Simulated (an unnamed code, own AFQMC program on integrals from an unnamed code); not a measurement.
# Re+ (septet): quantum Monte Carlo beside coupled cluster, def2-TZVP, part 2 of 2

unnamed code, Gaussian basis, and an in-house AFQMC program on its integrals; all values are calculated; def2-TZVP, frozen cores. The steps go on from the part before.

## Step 13: CCSD(T) on UHF

Input file in.yaml:

```yaml
crystal:
  periodic: [false, false, false]
  atoms:
    - {symbol: Re, position_ang: [0.000000, 0.000000, 0.000000]}
basis:
  gaussian: {orbitals: def2-TZVPP}
total_charge: 1
magnetization: {spin_polarized: true, initial_magnetization: 6}
correlation: {method: ccsd_t, electrons: outside_noble_gas}
```

Launch:

```bash
> dft run in.yaml --threads 1 --pin off --events-out ev --progress --plain --max-ram 24576MiB --backend cuda --devices 0, --max-vram 18GiB
```

The log of the run:

```text
Functional definition: HF
  name "HF"
  cite "Fock, Z. Phys. 61, 126 (1930) doi:10.1007/BF01340294"
  parent pbe
  exchange = exact_x
  correlation = 0
371 factors; integrals over basis functions are off by at most 2.6e-4 eV
mean field evaluation 1: about -2103.4691 eV, gradient 1.2e1 eV
mean field evaluation 2: about -2103.4845 eV, gradient 1.2e1 eV
mean field evaluation 4: about -2103.9187 eV, gradient 2.7e-1 eV
mean field evaluation 8: about -2103.9207 eV, gradient 1.5e-3 eV
mean field evaluation 16: about -2103.9203 eV, gradient 2.8e-1 eV
mean field -2103.92069911 eV, -77.3176596036 hartree, gradient 4.1e-7 eV, S^2 12.003874; 0 other end points of the search recorded, 0 dependent functions left out
4 core orbitals not correlated: weight in the atoms' cores, before any rotation towards them, 1.000 or more for the frozen orbitals, at most 0.000 for the correlated occupied ones
reference -2103.92069911 eV, -77.3176596036 hartree; 6, 0 occupied and 46, 52 virtual orbitals, 371 factors
second order -1.99493378 eV of doubles, -0.00000000 eV of singles
cycle   1  -2.16207630 eV  change   -1.7e-1 eV  update   2.0e-2
cycle   2  -2.18719416 eV  change   -2.5e-2 eV  update   6.1e-3
cycle   3  -2.18789796 eV  change   -7.0e-4 eV  update   1.4e-3
cycle   4  -2.18786208 eV  change    3.6e-5 eV  update   1.3e-4
cycle   5  -2.18786204 eV  change    3.7e-8 eV  update   1.6e-5
cycle   6  -2.18786477 eV  change   -2.7e-6 eV  update   2.5e-6
perturbative correction -0.04046716 eV, -0.0014871406 hartree
Total energy: -2106.14903104 eV, -77.3995492916 hartree
```

Run time: 2.4 s. Hardware: 1 × NVIDIA H100 80GB HBM3 with 1 thread of AMD EPYC 7R13 (Zen 3), shared host; peak host memory 1.6 GiB.

From the report: ⟨S²⟩ of the determinant 12.004 (pure septet: 12.00); correlation -2.2283 eV; T1 0.004; largest double amplitude 0.02.

## Step 14: CCSD(T) on UHF

in.yaml, as its differences from that of step 13:

```diff
@@ -5,3 +5,3 @@
 basis:
-  gaussian: {orbitals: def2-TZVPP}
+  gaussian: {orbitals: "def2-QZVPP.json"}
 total_charge: 1
```

Same command.

The log of the run:

```text
Functional definition: HF
  name "HF"
  cite "Fock, Z. Phys. 61, 126 (1930) doi:10.1007/BF01340294"
  parent pbe
  exchange = exact_x
  correlation = 0
581 factors; integrals over basis functions are off by at most 1.4e-4 eV
mean field evaluation 1: about -2103.4813 eV, gradient 1.3e1 eV
mean field evaluation 2: about -2103.4888 eV, gradient 1.3e1 eV
mean field evaluation 4: about -2103.9359 eV, gradient 2.7e-1 eV
mean field evaluation 8: about -2103.9377 eV, gradient 1.8e-6 eV
mean field evaluation 16: about -2103.9337 eV, gradient 2.7e-1 eV
mean field -2103.93767797 eV, -77.3182835654 hartree, gradient 2.4e-6 eV, S^2 12.003850; 0 other end points of the search recorded, 0 dependent functions left out
4 core orbitals not correlated: weight in the atoms' cores, before any rotation towards them, 1.000 or more for the frozen orbitals, at most 0.000 for the correlated occupied ones
reference -2103.93767797 eV, -77.3182835654 hartree; 6, 0 occupied and 78, 84 virtual orbitals, 581 factors
second order -2.10324723 eV of doubles, -0.00000000 eV of singles
cycle   1  -2.26429612 eV  change   -1.6e-1 eV  update   2.1e-2
cycle   2  -2.28936258 eV  change   -2.5e-2 eV  update   6.5e-3
cycle   3  -2.29027038 eV  change   -9.1e-4 eV  update   1.5e-3
cycle   4  -2.29019777 eV  change    7.3e-5 eV  update   1.5e-4
cycle   5  -2.29020493 eV  change   -7.2e-6 eV  update   2.2e-5
cycle   6  -2.29020752 eV  change   -2.6e-6 eV  update   4.1e-6
perturbative correction -0.04880469 eV, -0.0017935393 hartree
Total energy: -2106.27669019 eV, -77.4042406788 hartree
```

Run time: 3.4 s. Hardware: 1 × NVIDIA H100 80GB HBM3 with 1 thread of AMD EPYC 7R13 (Zen 3), shared host; peak host memory 1.6 GiB.

From the report: ⟨S²⟩ of the determinant 12.004 (pure septet: 12.00); correlation -2.3390 eV; T1 0.004; largest double amplitude 0.02.

## Step 15: Phaseless AFQMC, CISD trial on UHF

It reads the integrals that the CCSD(T) run on this determinant wrote.

Launch:

```bash
> afqmc ham --method phaseless --trial cisd --walkers 4000 --populations 20 --least-time 60 --time-step 0.005 --steps-per-block 50 --equilibration-blocks 28 --max-blocks 4000 --target-error 0.00015 --factor-cut 1e-05 --start spin_pure --seed 9806 --release-times 0.24,0.6,1.2,2,3,4.2 --release-step 0.04 --release-every 3 --taylor-order 6
```

The log of the run:

```text
orbitals 36  electrons 6 0  factors 237 of 237
reference energy -77.31765945 Eh
CCSD correlation -0.06435797 Eh in 7 cycles, weight of the determinant in the CISD state 0.9733
energy of the start -77.382017 Eh
 block  time / (1/Eh)  mean weight  energy / Eh
     1     0.250  1.0001  -77.381885
     2     0.500  1.0000  -77.382020
     3     0.750  1.0002  -77.382140
     4     1.000  1.0001  -77.382279
     5     1.250  1.0000  -77.382385
     6     1.500  0.9999  -77.382406
     7     1.750  0.9998  -77.382510
     8     2.000  1.0000  -77.382502
     9     2.250  1.0001  -77.382460
    10     2.500  1.0000  -77.382445
    11     2.750  1.0000  -77.382454
    12     3.000  0.9999  -77.382419
    13     3.250  1.0000  -77.382431
    14     3.500  0.9999  -77.382463
    15     3.750  1.0002  -77.382433
    16     4.000  1.0002  -77.382428
    17     4.250  0.9999  -77.382462
    18     4.500  1.0001  -77.382513
    19     4.750  0.9998  -77.382585
    20     5.000  0.9999  -77.382492
    21     5.250  1.0001  -77.382468
    22     5.500  0.9999  -77.382491
    23     5.750  1.0000  -77.382449
    24     6.000  1.0001  -77.382478
    25     6.250  1.0000  -77.382469
    26     6.500  1.0001  -77.382498
    27     6.750  1.0000  -77.382563
    28     7.000  0.9998  -77.382498
    29     7.250  1.0000  -77.382500
    30     7.500  1.0001  -77.382542
    31     7.750  1.0000  -77.382572
    32     8.000  1.0001  -77.382577
    33     8.250  0.9999  -77.382553
    34     8.500  0.9998  -77.382569
    35     8.750  1.0001  -77.382559
    36     9.000  1.0000  -77.382531
    37     9.250  0.9999  -77.382499
    38     9.500  1.0000  -77.382464
    39     9.750  1.0001  -77.382416
    40    10.000  1.0000  -77.382483
    41    10.250  1.0000  -77.382455
    42    10.500  0.9999  -77.382456
    43    10.750  1.0001  -77.382480
    44    11.000  1.0000  -77.382531
    45    11.250  1.0001  -77.382444
    46    11.500  1.0001  -77.382543
    47    11.750  1.0001  -77.382497
    48    12.000  1.0000  -77.382483
    49    12.250  1.0000  -77.382491
    50    12.500  1.0000  -77.382449
    51    12.750  1.0000  -77.382452
    52    13.000  1.0001  -77.382443
    53    13.250  1.0000  -77.382468
    54    13.500  1.0001  -77.382458
    55    13.750  1.0001  -77.382521
    56    14.000  0.9998  -77.382527
    57    14.250  1.0000  -77.382490
    58    14.500  1.0000  -77.382511
    59    14.750  0.9999  -77.382444
    60    15.000  0.9997  -77.382447
    61    15.250  0.9999  -77.382461
    62    15.500  0.9999  -77.382524
    63    15.750  0.9998  -77.382477
    64    16.000  1.0000  -77.382503
    65    16.250  1.0000  -77.382528
    66    16.500  1.0002  -77.382449
    67    16.750  1.0001  -77.382378
    68    17.000  1.0000  -77.382437
    69    17.250  0.9999  -77.382400
    70    17.500  1.0001  -77.382415
    71    17.750  0.9999  -77.382444
    72    18.000  0.9999  -77.382531
    73    18.250  1.0000  -77.382482
    74    18.500  1.0001  -77.382478
    75    18.750  1.0000  -77.382704
    76    19.000  1.0001  -77.382488
    77    19.250  1.0001  -77.382433
    78    19.500  1.0000  -77.382420
error from the spread of 20 populations
released: time / (1/Eh)  energy / Eh  error  mean overlap
  0.24  -77.382527  0.000019  0.9991
  0.60  -77.382517  0.000010  0.9995
  1.20  -77.382194  0.000339  0.9962
  2.00  -77.382544  0.000007  0.9956
  3.00  -77.382549  0.000010  0.9943
  4.20  -77.382561  0.000010  0.9846
energy -77.382488 +/- 0.000013 Eh
```

Energy -2105.6848 ± 0.0004 eV. Caveats: constraint bias not in the error.

## Step 16: All levels side by side

The full CI on restricted orbitals is not used as the yardstick for these unrestricted rows.

On the UHF determinant, counted from CCSDTQ (a yardstick, not exact):

```tsv
level	energy (eV)	from CCSDTQ (kcal/mol)	statistical error (kcal/mol)
HF	-2103.9207	+40.71	
MP2	-2105.4600	+5.21	
CCSD	-2105.6720	+0.33	
CCSD(T)	-2105.6831	+0.07	
CCSDT(Q)	-2105.6860	0.00	
CCSDTQ	-2105.6861	0.00	
Phaseless AFQMC, CISD trial, step 0.005, 4000 walkers	-2105.6848	+0.03	0.01
```

The functionals' totals stand on their own zeros and serve differences with other points: PBE -2120.529 eV; r2SCAN -2121.245 eV; PBE0 -2119.693 eV; B3LYP -2120.132 eV; wB97M-V -2117.261 eV; B2PLYP -2114.027 eV.

## Step 17: Results

What follows sums up all 2 parts.

| quantity | value |
| --- | --- |
| CCSD(T) on UHF from CCSDTQ | +0.07 kcal/mol |
| Phaseless AFQMC, CISD trial on UHF from CCSDTQ | +0.03 ± 0.01 kcal/mol |

**Reading.** On UHF the phaseless walk with the CISD trial lies +0.03 kcal/mol from CCSDTQ, 4 times its error bar. Error bars are statistical and leave out the constraint, the time step and what remains of the start. Re carries a core potential, and spin-orbit coupling is left out.
